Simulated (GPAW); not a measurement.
The system is In3As.

```
CELL_PARAMETERS angstrom
4.67168 0.00000 0.00000
0.00000 4.67168 0.00000
0.00000 0.00000 4.67168
ATOMIC_POSITIONS crystal
In 0.50000 0.50000 0.00000
In 0.50000 0.00000 0.50000
In 0.00000 0.50000 0.50000
As 0.00000 0.00000 0.00000
```

The cell comes from a database or a generator and needn't be the stable form of this composition.

```yaml
Program: GPAW 26.7.0
Task: relaxation of cell and atoms
Functional: PBEsol
Dispersion: D3
Potentials_or_basis: PAW data sets generated in the run's folder for this functional
Cutoff: 600 eV
Basis: pw
k_mesh: 6 × 6 × 6
Occupations: fermi-dirac, width 0.05 eV
Spin: no spin polarisation
```

At the start: pressure -3.7 GPa; volume 25.49 Å³/atom.

Q: How do energy, volume and symmetry change on relaxing?

A: Over 4 steps the energy falls by 24.6 meV/atom and the volume is 23.43 Å³/atom (-8.1 %); space group Pm-3m (No. 221, to 0.05 Å).

Step by step:
| step | energy change (eV) | largest force (eV/Å) | pressure (GPa) | volume (Å³) |
| --- | --- | --- | --- | --- |
| 1 | 0.0000 | 0.0000 | -3.65 | 101.96 |
| 2 | -0.0137 | 0.0000 | -3.44 | 101.32 |
| 3 | -0.0961 | 0.0000 | 0.56 | 92.62 |
| 4 | -0.0985 | 0.0000 | -0.05 | 93.70 |

Final structure:
```
CELL_PARAMETERS angstrom
4.54205 0.00000 0.00000
0.00000 4.54205 0.00000
0.00000 0.00000 4.54205
ATOMIC_POSITIONS crystal
In 0.50000 0.50000 0.00000
In 0.50000 0.00000 0.50000
In 0.00000 0.50000 0.50000
As 0.00000 0.00000 0.00000
```

Caveat: the real-space grid changes only in steps as the cell moves; pairwise dispersion overbinds metals, which lowers pressure and volume.

The PBEsol+D3 cell relaxation behind this (4 atoms in its input) took 2.7 min of wall time on one thread of Arm Neoverse V1. The host was shared with other jobs.
